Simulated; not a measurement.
# GaN₂ (quartet): PBE, r2SCAN, PBE0, B3LYP over vertical spin and charge gaps and displaced geometries, cc-pVDZ, part 2 of 3

Gaussian basis; cc-pVDZ, all electrons in the functionals. The steps go on from the part before.

## Step 16: PBE0, charge 0, quartet

The input, in.yaml:

```yaml
crystal:
  periodic: [false, false, false]
  atoms:
    - {symbol: N, position_ang: [0.000000, 0.000000, 1.806600]}
    - {symbol: Ga, position_ang: [0.000000, 0.000000, 0.000000]}
    - {symbol: N, position_ang: [0.000000, 0.000000, -1.806600]}
basis:
  gaussian: {orbitals: cc-pVDZ}
magnetization: {spin_polarized: true, initial_magnetization: 3}
hamiltonian: {xc: {name: PBE0}}
output: {orbitals: {seedname: orbitals}}
```

Run with:

```sh
$ dft run in.yaml --threads 1 --pin off --events-out ev --progress --plain --max-ram 2393MiB
```

The log of the run, cut to the lines that bear on the results:

```text
Functional definition: PBE0
  name "PBE0"
  cite "Adamo & Barone, J. Chem. Phys. 110, 6158 (1999) doi:10.1063/1.478522"
  cite "Perdew, Burke & Ernzerhof, Phys. Rev. Lett. 77, 3865 (1996) doi:10.1103/PhysRevLett.77.3865"
  parent pbe
[...]
596 factors; integrals over basis functions are off by at most 2.9e-4 eV
[...]
mean field -55340.12695195 eV, -2033.7121545988 hartree, gradient 1.3e-5 eV, S^2 3.874081; 2 other end points of the search recorded, 0 dependent functions left out
reference -55340.12697744 eV, -2033.7121555356 hartree; 24, 21 occupied and 31, 34 virtual orbitals, 596 factors
Total energy: -55340.12697744 eV, -2033.7121555356 hartree
```

Run time: 2.8 s. Hardware: 1 thread of Arm Neoverse V1, shared host.

From the report: ⟨S²⟩ of the determinant 3.874 (pure quartet: 3.75).

## Step 17: PBE0, charge 0, doublet

in.yaml, as its differences from that of step 16:

```diff
@@ -8,4 +8,4 @@
   gaussian: {orbitals: cc-pVDZ}
-magnetization: {spin_polarized: true, initial_magnetization: 3}
+magnetization: {spin_polarized: true, initial_magnetization: 1}
 hamiltonian: {xc: {name: PBE0}}
-output: {orbitals: {seedname: orbitals}}
+output: {forces: true, orbitals: {seedname: orbitals}}
```

Launched as before.

The log of the run:

```text
Functional definition: PBE0
  name "PBE0"
  cite "Adamo & Barone, J. Chem. Phys. 110, 6158 (1999) doi:10.1063/1.478522"
  cite "Perdew, Burke & Ernzerhof, Phys. Rev. Lett. 77, 3865 (1996) doi:10.1103/PhysRevLett.77.3865"
  parent pbe
  parameter a = 0.25
  parameter kappa = 0.804
  parameter beta = 0.06672455060314922
  exchange = (1 - a)*pbe_x(kappa = kappa, mu = beta*pi^2/3) + a*exact_x
  correlation = pbe_c(beta = beta)
596 factors; integrals over basis functions are off by at most 2.9e-4 eV
mean field evaluation 1: about -55334.2028 eV, gradient 2.7e1 eV
mean field evaluation 2: about -55322.0500 eV, gradient 5.3e1 eV
mean field evaluation 4: about -55338.3111 eV, gradient 7.5e-1 eV
mean field evaluation 8: about -55338.3424 eV, gradient 5.0e-1 eV
mean field evaluation 16: about -55338.3437 eV, gradient 2.8e-4 eV
mean field evaluation 32: about -55339.5687 eV, gradient 5.7e0 eV
mean field evaluation 64: about -55339.9247 eV, gradient 3.0e-3 eV
mean field evaluation 96: about -55338.7739 eV, gradient 7.9e0 eV
mean field -55339.92466840 eV, -2033.7047208155 hartree, gradient 3.5e-5 eV, S^2 1.768750; 10 other end points of the search recorded, 0 dependent functions left out
the calculation of the forces begins
reference -55339.92469327 eV, -2033.7047217294 hartree; 23, 22 occupied and 32, 33 virtual orbitals, 596 factors
WARN: the results are in doubt because the forces break the atoms' symmetry
Total energy: -55339.92469327 eV, -2033.7047217294 hartree
Atom 0 at     0.000000     0.000000     1.806600 Å, force    -0.000000     0.000000    -0.813221 eV/Å
Atom 1 at     0.000000     0.000000     0.000000 Å, force     0.000000    -0.000000     1.900672 eV/Å
Atom 2 at     0.000000     0.000000    -1.806600 Å, force    -0.000000     0.000000    -1.087451 eV/Å
Dipole moment:     0.000000    -0.000000    -0.270949 e Å
In doubt: the forces break the atoms' symmetry
```

Wall time 12 s (1 thread of Arm Neoverse V1, shared host).

From the report: ⟨S²⟩ of the determinant 1.769 (pure doublet: 0.75). The determinant is far from a pure spin state, so its energy mixes those of several spin states (harmless only where they are near-degenerate, as at dissociation). The program marks this result as in doubt; its last lines say why.

From charge 0, quartet: +4.7 kcal/mol.

## Step 18: PBE0, charge 0, sextet

in.yaml, as its differences from that of step 17:

```diff
@@ -8,4 +8,4 @@
   gaussian: {orbitals: cc-pVDZ}
-magnetization: {spin_polarized: true, initial_magnetization: 1}
+magnetization: {spin_polarized: true, initial_magnetization: 5}
 hamiltonian: {xc: {name: PBE0}}
-output: {forces: true, orbitals: {seedname: orbitals}}
+output: {orbitals: {seedname: orbitals}}
```

The command is unchanged.

The log of the run, cut to the lines that bear on the results:

```text
Functional definition: PBE0
  name "PBE0"
  cite "Adamo & Barone, J. Chem. Phys. 110, 6158 (1999) doi:10.1063/1.478522"
  cite "Perdew, Burke & Ernzerhof, Phys. Rev. Lett. 77, 3865 (1996) doi:10.1103/PhysRevLett.77.3865"
  parent pbe
[...]
596 factors; integrals over basis functions are off by at most 2.9e-4 eV
[...]
mean field -55337.55794855 eV, -2033.6177454654 hartree, gradient 2.9e-6 eV, S^2 8.759505; 2 other end points of the search recorded, 0 dependent functions left out
reference -55337.55797416 eV, -2033.6177464064 hartree; 25, 20 occupied and 30, 35 virtual orbitals, 596 factors
Total energy: -55337.55797416 eV, -2033.6177464064 hartree
```

Run time: 2.6 s. Hardware: 1 thread of Arm Neoverse V1, shared host.

From the report: ⟨S²⟩ of the determinant 8.760 (pure sextet: 8.75).

From charge 0, quartet: +59.2 kcal/mol.

The fields below are evaluated on a grid from the run's orbitals.

Frontier orbitals at PBE0/cc-pVDZ (alpha spin), with the share of their density that lies nearest to each atom:

| orbital | energy (eV) | lies on |
| --- | --- | --- |
| HOMO-1 | -9.51 | N1, N3 about 48 % each |
| HOMO | -3.95 | Ga2 50 %; N1, N3 about 25 % each |
| LUMO | -1.28 | Ga2 72 %; N1, N3 about 14 % each |

ELF in a plane through or near 3 of the atoms.

Values, 10 rows by 14 columns:
```
0.00 0.00 0.00 0.00 0.00 0.01 0.10 0.14 0.03 0.00 0.00 0.00 0.00 0.00
0.00 0.00 0.00 0.01 0.01 0.02 0.31 0.47 0.07 0.01 0.01 0.00 0.00 0.00
0.00 0.00 0.05 0.16 0.11 0.07 0.30 0.38 0.12 0.07 0.15 0.12 0.01 0.00
0.00 0.01 0.45 0.69 0.57 0.35 0.22 0.18 0.26 0.47 0.66 0.61 0.22 0.00
0.00 0.09 0.77 0.93 0.54 0.80 0.39 0.64 0.31 0.73 0.75 0.90 0.54 0.00
0.00 0.11 0.82 0.95 0.28 0.86 0.63 0.37 0.27 0.50 0.45 0.93 0.60 0.00
0.00 0.05 0.65 0.86 0.73 0.61 0.19 0.28 0.31 0.71 0.81 0.80 0.40 0.00
0.00 0.00 0.21 0.41 0.29 0.16 0.26 0.26 0.19 0.21 0.38 0.34 0.07 0.00
0.00 0.00 0.02 0.08 0.06 0.04 0.31 0.43 0.09 0.04 0.08 0.05 0.00 0.00
0.00 0.00 0.00 0.00 0.00 0.02 0.26 0.39 0.06 0.01 0.00 0.00 0.00 0.00
```
The map spans 8.8 Å across and 5.2 Å up, centred on the molecule. Atoms in the plane (x, y in Å): N1 (1.8, 0.0), Ga2 (0.0, 0.0), N3 (-1.8, 0.0).

log10 of the density (e/Å³) in the same plane.

Values, 10 rows by 14 columns:
```
-4.0 -4.0 -4.0 -3.8 -3.2 -2.9 -2.6 -2.6 -2.8 -3.1 -3.4 -4.0 -4.0 -4.0
-4.0 -4.0 -3.3 -2.7 -2.4 -2.2 -1.9 -1.8 -2.1 -2.3 -2.5 -3.0 -3.8 -4.0
-4.0 -3.7 -2.5 -1.9 -1.6 -1.6 -1.4 -1.3 -1.5 -1.6 -1.7 -2.1 -2.9 -4.0
-4.0 -2.9 -1.6 -0.9 -0.6 -0.7 -0.6 -0.5 -0.8 -0.6 -0.6 -1.2 -2.1 -3.7
-4.0 -2.5 -1.1 -0.1  0.5  0.1  0.6  1.3 -0.2  0.3  0.4 -0.6 -1.6 -3.3
-4.0 -2.4 -1.0  0.1  1.1  0.2  1.1  1.9  0.0  0.6  0.9 -0.4 -1.6 -3.2
-4.0 -2.7 -1.3 -0.5  0.0 -0.3 -0.1  0.3 -0.4 -0.1 -0.1 -0.9 -1.8 -3.4
-4.0 -3.3 -2.0 -1.4 -1.1 -1.2 -1.0 -0.9 -1.1 -1.1 -1.1 -1.7 -2.5 -4.0
-4.0 -4.0 -2.7 -2.1 -1.9 -1.8 -1.5 -1.5 -1.7 -1.8 -1.9 -2.4 -3.2 -4.0
-4.0 -4.0 -3.9 -3.3 -2.8 -2.6 -2.3 -2.2 -2.4 -2.7 -3.0 -3.5 -4.0 -4.0
```
The map spans 8.8 Å across and 5.2 Å up, centred on the molecule. Atoms in the plane (x, y in Å): N1 (1.8, 0.0), Ga2 (0.0, 0.0), N3 (-1.8, 0.0).

On the surface of density 0.002 e/bohr³ the electrostatic potential runs from -1.19 V near N3 to 1.43 V near Ga2.

The spin density lies nearest to N1, N3 about 43 % each; Ga2 15 %.

## Step 19: PBE0, charge 1, triplet

in.yaml, as its differences from that of step 18:

```diff
@@ -8,3 +8,4 @@
   gaussian: {orbitals: cc-pVDZ}
-magnetization: {spin_polarized: true, initial_magnetization: 5}
+total_charge: 1
+magnetization: {spin_polarized: true, initial_magnetization: 2}
 hamiltonian: {xc: {name: PBE0}}
```

Launched as before.

The log of the run, cut to the lines that bear on the results:

```text
Functional definition: PBE0
  name "PBE0"
  cite "Adamo & Barone, J. Chem. Phys. 110, 6158 (1999) doi:10.1063/1.478522"
  cite "Perdew, Burke & Ernzerhof, Phys. Rev. Lett. 77, 3865 (1996) doi:10.1103/PhysRevLett.77.3865"
  parent pbe
[...]
596 factors; integrals over basis functions are off by at most 2.9e-4 eV
[...]
mean field -55330.80758529 eV, -2033.3696741910 hartree, gradient 7.0e-5 eV, S^2 2.989468; 10 other end points of the search recorded, 0 dependent functions left out
reference -55330.80761086 eV, -2033.3696751305 hartree; 23, 21 occupied and 32, 34 virtual orbitals, 596 factors
Total energy: -55330.80761086 eV, -2033.3696751305 hartree
```

Run time: 10 s. Hardware: 1 thread of Arm Neoverse V1, shared host.

From the report: ⟨S²⟩ of the determinant 2.989 (pure triplet: 2.00). The determinant is far from a pure spin state, so its energy mixes those of several spin states (harmless only where they are near-degenerate, as at dissociation).

From charge 0, quartet: +214.9 kcal/mol.

## Step 20: PBE0, charge 1, quintet

in.yaml, as its differences from that of step 19:

```diff
@@ -9,3 +9,3 @@
 total_charge: 1
-magnetization: {spin_polarized: true, initial_magnetization: 2}
+magnetization: {spin_polarized: true, initial_magnetization: 4}
 hamiltonian: {xc: {name: PBE0}}
```

Launched as before.

The log of the run, cut to the lines that bear on the results:

```text
Functional definition: PBE0
  name "PBE0"
  cite "Adamo & Barone, J. Chem. Phys. 110, 6158 (1999) doi:10.1063/1.478522"
  cite "Perdew, Burke & Ernzerhof, Phys. Rev. Lett. 77, 3865 (1996) doi:10.1103/PhysRevLett.77.3865"
  parent pbe
[...]
596 factors; integrals over basis functions are off by at most 2.9e-4 eV
[...]
mean field -55331.31081715 eV, -2033.3881676206 hartree, gradient 5.4e-5 eV, S^2 6.008060; 1 other end points of the search recorded, 0 dependent functions left out
reference -55331.31084411 eV, -2033.3881686117 hartree; 24, 20 occupied and 31, 35 virtual orbitals, 596 factors
Total energy: -55331.31084411 eV, -2033.3881686117 hartree
```

It took 2.2 s on 1 thread of Arm Neoverse V1, shared host.

From the report: ⟨S²⟩ of the determinant 6.008 (pure quintet: 6.00).

From charge 0, quartet: +203.3 kcal/mol.

## Step 21: PBE0, displaced geometry v1

The input, in.yaml:

```yaml
crystal:
  periodic: [false, false, false]
  atoms:
    - {symbol: N, position_ang: [-0.015433, -0.009008, 1.828240]}
    - {symbol: Ga, position_ang: [-0.016266, -0.025151, 0.010487]}
    - {symbol: N, position_ang: [0.031698, 0.034159, -1.838727]}
basis:
  gaussian: {orbitals: cc-pVDZ}
magnetization: {spin_polarized: true, initial_magnetization: 3}
hamiltonian: {xc: {name: PBE0}}
output: {orbitals: {seedname: orbitals}}
```

The command is unchanged.

The log of the run, cut to the lines that bear on the results:

```text
Functional definition: PBE0
  name "PBE0"
  cite "Adamo & Barone, J. Chem. Phys. 110, 6158 (1999) doi:10.1063/1.478522"
  cite "Perdew, Burke & Ernzerhof, Phys. Rev. Lett. 77, 3865 (1996) doi:10.1103/PhysRevLett.77.3865"
  parent pbe
[...]
596 factors; integrals over basis functions are off by at most 3.2e-4 eV
[...]
mean field -55340.12402939 eV, -2033.7120471966 hartree, gradient 2.7e-6 eV, S^2 3.883264; 6 other end points of the search recorded, 0 dependent functions left out
reference -55340.12405483 eV, -2033.7120481317 hartree; 24, 21 occupied and 31, 34 virtual orbitals, 596 factors
Total energy: -55340.12405483 eV, -2033.7120481317 hartree
```

Wall time 29 s (1 thread of Arm Neoverse V1, shared host).

From the report: ⟨S²⟩ of the determinant 3.883 (pure quartet: 3.75).

From charge 0, quartet: +0.1 kcal/mol.

## Step 22: PBE0, displaced geometry v2

The input, in.yaml:

```yaml
crystal:
  periodic: [false, false, false]
  atoms:
    - {symbol: N, position_ang: [0.084376, 0.005225, 1.801598]}
    - {symbol: Ga, position_ang: [-0.080498, 0.013599, 0.006591]}
    - {symbol: N, position_ang: [-0.003878, -0.018825, -1.808189]}
basis:
  gaussian: {orbitals: cc-pVDZ}
magnetization: {spin_polarized: true, initial_magnetization: 3}
hamiltonian: {xc: {name: PBE0}}
output: {forces: true, orbitals: {seedname: orbitals}}
```

Launched as before.

The log of the run:

```text
Functional definition: PBE0
  name "PBE0"
  cite "Adamo & Barone, J. Chem. Phys. 110, 6158 (1999) doi:10.1063/1.478522"
  cite "Perdew, Burke & Ernzerhof, Phys. Rev. Lett. 77, 3865 (1996) doi:10.1103/PhysRevLett.77.3865"
  parent pbe
  parameter a = 0.25
  parameter kappa = 0.804
  parameter beta = 0.06672455060314922
  exchange = (1 - a)*pbe_x(kappa = kappa, mu = beta*pi^2/3) + a*exact_x
  correlation = pbe_c(beta = beta)
596 factors; integrals over basis functions are off by at most 2.9e-4 eV
mean field evaluation 1: about -55335.7300 eV, gradient 2.8e1 eV
mean field evaluation 2: about -55327.1770 eV, gradient 4.8e1 eV
mean field evaluation 4: about -55339.6423 eV, gradient 8.6e0 eV
mean field evaluation 8: about -55340.1147 eV, gradient 1.0e-1 eV
mean field evaluation 16: about -55340.1152 eV, gradient 5.0e-4 eV
mean field evaluation 32: about -55340.1153 eV, gradient 6.0e-2 eV
mean field evaluation 64: about -55340.1178 eV, gradient 5.2e-3 eV
mean field -55340.11799709 eV, -2033.7118255138 hartree, gradient 8.8e-10 eV, S^2 3.878938; 5 other end points of the search recorded, 0 dependent functions left out
the calculation of the forces begins
reference -55340.11802280 eV, -2033.7118264587 hartree; 24, 21 occupied and 31, 34 virtual orbitals, 596 factors
Total energy: -55340.11802280 eV, -2033.7118264587 hartree
Atom 0 at     0.084376     0.005225     1.801598 Å, force    -0.046533     0.011869     0.375923 eV/Å
Atom 1 at    -0.080498     0.013599     0.006591 Å, force     0.119025    -0.022091    -0.193833 eV/Å
Atom 2 at    -0.003878    -0.018825    -1.808189 Å, force    -0.072491     0.010221    -0.182090 eV/Å
Dipole moment:    -0.058192     0.009581    -0.018408 e Å
```

Wall time 20 s (1 thread of Arm Neoverse V1, shared host).

From the report: ⟨S²⟩ of the determinant 3.879 (pure quartet: 3.75).

From charge 0, quartet: +0.2 kcal/mol.

The fields below are evaluated on a grid from the run's orbitals.

Frontier orbitals at PBE0/cc-pVDZ (alpha spin), with the share of their density that lies nearest to each atom:

| orbital | energy (eV) | lies on |
| --- | --- | --- |
| HOMO-1 | -8.99 | N1, N3 about 44 % each; Ga2 12 % |
| HOMO | -8.71 | N1 56 %; N3 41 % |
| LUMO | -1.69 | Ga2 50 %; N1, N3 about 25 % each |

ELF in a plane through or near 3 of the atoms.

Ten even steps from '0' (0.00) to '9' (0.93):
```
0000000000000000000000000000
0000000000000110000000000000
0000000000002222000000000000
0000001111123443211111000000
0000023443344444433343200000
0000134554454444444554310000
0001367877653223566787531000
0002589988752222578899752000
0003699867842552587689973000
0004799545835565486469974000
0004799635836346386159974000
0003689988834774488899863000
0002578988742332477888752000
0001356766653222566676531000
0000124444454334543444210000
0000012333455445533332100000
0000000111235655321110000000
0000000000124554210000000000
0000000000012332100000000000
0000000000000110000000000000
```
The map spans 8.8 Å across and 5.4 Å up, centred on the molecule. Atoms in the plane (x, y in Å): N1 (-1.8, 0.0), Ga2 (0.0, -0.1), N3 (1.8, 0.0).

log10 of the density (e/Å³) in the same plane.

Values, 10 rows by 14 columns:
```
-4.0 -4.0 -4.0 -3.8 -3.3 -3.0 -2.9 -2.8 -3.0 -3.2 -3.5 -4.0 -4.0 -4.0
-4.0 -4.0 -3.4 -2.7 -2.4 -2.3 -2.2 -2.1 -2.2 -2.3 -2.4 -3.0 -3.9 -4.0
-4.0 -3.7 -2.3 -1.7 -1.3 -1.3 -1.3 -1.3 -1.4 -1.3 -1.4 -1.9 -2.8 -4.0
-4.0 -3.1 -1.7 -1.0 -0.6 -0.7 -0.8 -0.7 -0.8 -0.6 -0.6 -1.3 -2.2 -3.9
-4.0 -2.6 -1.2 -0.1  0.4  0.0  0.4  0.8 -0.2  0.3  0.4 -0.6 -1.7 -3.4
-4.0 -2.6 -1.1  0.0  1.1  0.2  1.2  1.8  0.0  0.5  0.7 -0.5 -1.6 -3.3
-4.0 -2.9 -1.5 -0.6 -0.2 -0.4  0.0  0.3 -0.4 -0.2 -0.2 -1.0 -2.0 -3.6
-4.0 -3.6 -2.2 -1.5 -1.2 -1.1 -0.9 -0.9 -1.1 -1.2 -1.3 -1.8 -2.7 -4.0
-4.0 -4.0 -3.0 -2.3 -1.9 -1.7 -1.5 -1.5 -1.7 -1.8 -2.0 -2.5 -3.4 -4.0
-4.0 -4.0 -3.9 -3.3 -2.8 -2.5 -2.3 -2.3 -2.4 -2.7 -3.0 -3.6 -4.0 -4.0
```
The map spans 8.8 Å across and 5.4 Å up, centred on the molecule. Atoms in the plane (x, y in Å): N1 (-1.8, 0.0), Ga2 (0.0, -0.1), N3 (1.8, 0.0).

On the surface of density 0.002 e/bohr³ the electrostatic potential runs from -1.10 V near N3 to 3.09 V near Ga2.

The spin density lies nearest to N1, N3 about 46 % each; Ga2 8 % (beta excess).

## Step 23: B3LYP, charge 0, quartet

The input, in.yaml:

```yaml
crystal:
  periodic: [false, false, false]
  atoms:
    - {symbol: N, position_ang: [0.000000, 0.000000, 1.806600]}
    - {symbol: Ga, position_ang: [0.000000, 0.000000, 0.000000]}
    - {symbol: N, position_ang: [0.000000, 0.000000, -1.806600]}
basis:
  gaussian: {orbitals: cc-pVDZ}
magnetization: {spin_polarized: true, initial_magnetization: 3}
hamiltonian: {xc: {name: B3LYP}}
```

Launched as before.

The log of the run, cut to the lines that bear on the results:

```text
Functional definition: B3LYP
  name "B3LYP"
  cite "Stephens, Devlin, Chabalowski & Frisch, J. Phys. Chem. 98, 11623 (1994) doi:10.1021/j100096a001"
  cite "Becke, Phys. Rev. A 38, 3098 (1988) doi:10.1103/PhysRevA.38.3098"
  cite "Lee, Yang & Parr, Phys. Rev. B 37, 785 (1988) doi:10.1103/PhysRevB.37.785"
  cite "Vosko, Wilk & Nusair, Can. J. Phys. 58, 1200 (1980) doi:10.1139/p80-159"
[...]
596 factors; integrals over basis functions are off by at most 2.9e-4 eV
[...]
mean field -55351.80449058 eV, -2034.1412962282 hartree, gradient 3.4e-5 eV, S^2 3.846162; 3 other end points of the search recorded, 0 dependent functions left out
reference -55351.80468589 eV, -2034.1413034057 hartree; 24, 21 occupied and 31, 34 virtual orbitals, 596 factors
Total energy: -55351.80468589 eV, -2034.1413034057 hartree
```

It took 3.3 s on 1 thread of Arm Neoverse V1, shared host.

From the report: ⟨S²⟩ of the determinant 3.846 (pure quartet: 3.75).

## Step 24: B3LYP, charge 0, doublet

in.yaml, as its differences from that of step 23:

```diff
@@ -8,3 +8,3 @@
   gaussian: {orbitals: cc-pVDZ}
-magnetization: {spin_polarized: true, initial_magnetization: 3}
+magnetization: {spin_polarized: true, initial_magnetization: 1}
 hamiltonian: {xc: {name: B3LYP}}
```

The command is unchanged.

The log of the run, cut to the lines that bear on the results:

```text
Functional definition: B3LYP
  name "B3LYP"
  cite "Stephens, Devlin, Chabalowski & Frisch, J. Phys. Chem. 98, 11623 (1994) doi:10.1021/j100096a001"
  cite "Becke, Phys. Rev. A 38, 3098 (1988) doi:10.1103/PhysRevA.38.3098"
  cite "Lee, Yang & Parr, Phys. Rev. B 37, 785 (1988) doi:10.1103/PhysRevB.37.785"
  cite "Vosko, Wilk & Nusair, Can. J. Phys. 58, 1200 (1980) doi:10.1139/p80-159"
[...]
596 factors; integrals over basis functions are off by at most 2.9e-4 eV
[...]
mean field -55351.63101869 eV, -2034.1349212538 hartree, gradient 3.3e-5 eV, S^2 1.748161; 10 other end points of the search recorded, 0 dependent functions left out
reference -55351.63121304 eV, -2034.1349283961 hartree; 23, 22 occupied and 32, 33 virtual orbitals, 596 factors
Total energy: -55351.63121304 eV, -2034.1349283961 hartree
```

It took 11 s on 1 thread of Arm Neoverse V1, shared host.

From the report: ⟨S²⟩ of the determinant 1.748 (pure doublet: 0.75). The determinant is far from a pure spin state, so its energy mixes those of several spin states (harmless only where they are near-degenerate, as at dissociation).

From charge 0, quartet: +4.0 kcal/mol.

## Step 25: B3LYP, charge 0, sextet

in.yaml, as its differences from that of step 24:

```diff
@@ -8,3 +8,3 @@
   gaussian: {orbitals: cc-pVDZ}
-magnetization: {spin_polarized: true, initial_magnetization: 1}
+magnetization: {spin_polarized: true, initial_magnetization: 5}
 hamiltonian: {xc: {name: B3LYP}}
```

Launched as before.

The log of the run, cut to the lines that bear on the results:

```text
Functional definition: B3LYP
  name "B3LYP"
  cite "Stephens, Devlin, Chabalowski & Frisch, J. Phys. Chem. 98, 11623 (1994) doi:10.1021/j100096a001"
  cite "Becke, Phys. Rev. A 38, 3098 (1988) doi:10.1103/PhysRevA.38.3098"
  cite "Lee, Yang & Parr, Phys. Rev. B 37, 785 (1988) doi:10.1103/PhysRevB.37.785"
  cite "Vosko, Wilk & Nusair, Can. J. Phys. 58, 1200 (1980) doi:10.1139/p80-159"
[...]
596 factors; integrals over basis functions are off by at most 2.9e-4 eV
[...]
mean field -55349.07911716 eV, -2034.0411406024 hartree, gradient 1.2e-5 eV, S^2 8.758704; 2 other end points of the search recorded, 0 dependent functions left out
reference -55349.07930952 eV, -2034.0411476715 hartree; 25, 20 occupied and 30, 35 virtual orbitals, 596 factors
Total energy: -55349.07930952 eV, -2034.0411476715 hartree
```

Run time: 2.5 s. Hardware: 1 thread of Arm Neoverse V1, shared host.

From the report: ⟨S²⟩ of the determinant 8.759 (pure sextet: 8.75).

From charge 0, quartet: +62.8 kcal/mol.

## Step 26: B3LYP, charge 1, triplet

in.yaml, as its differences from that of step 25:

```diff
@@ -8,3 +8,4 @@
   gaussian: {orbitals: cc-pVDZ}
-magnetization: {spin_polarized: true, initial_magnetization: 5}
+total_charge: 1
+magnetization: {spin_polarized: true, initial_magnetization: 2}
 hamiltonian: {xc: {name: B3LYP}}
```

The command is unchanged.

The log of the run, cut to the lines that bear on the results:

```text
Functional definition: B3LYP
  name "B3LYP"
  cite "Stephens, Devlin, Chabalowski & Frisch, J. Phys. Chem. 98, 11623 (1994) doi:10.1021/j100096a001"
  cite "Becke, Phys. Rev. A 38, 3098 (1988) doi:10.1103/PhysRevA.38.3098"
  cite "Lee, Yang & Parr, Phys. Rev. B 37, 785 (1988) doi:10.1103/PhysRevB.37.785"
  cite "Vosko, Wilk & Nusair, Can. J. Phys. 58, 1200 (1980) doi:10.1139/p80-159"
[...]
596 factors; integrals over basis functions are off by at most 2.9e-4 eV
[...]
mean field -55342.32524951 eV, -2033.7929405441 hartree, gradient 4.5e-5 eV, S^2 2.979979; 10 other end points of the search recorded, 0 dependent functions left out
reference -55342.32544248 eV, -2033.7929476356 hartree; 23, 21 occupied and 32, 34 virtual orbitals, 596 factors
Total energy: -55342.32544248 eV, -2033.7929476356 hartree
```

It took 11 s on 1 thread of Arm Neoverse V1, shared host.

From the report: ⟨S²⟩ of the determinant 2.980 (pure triplet: 2.00). The determinant is far from a pure spin state, so its energy mixes those of several spin states (harmless only where they are near-degenerate, as at dissociation).

From charge 0, quartet: +218.6 kcal/mol.

[end of part 2 of 3]
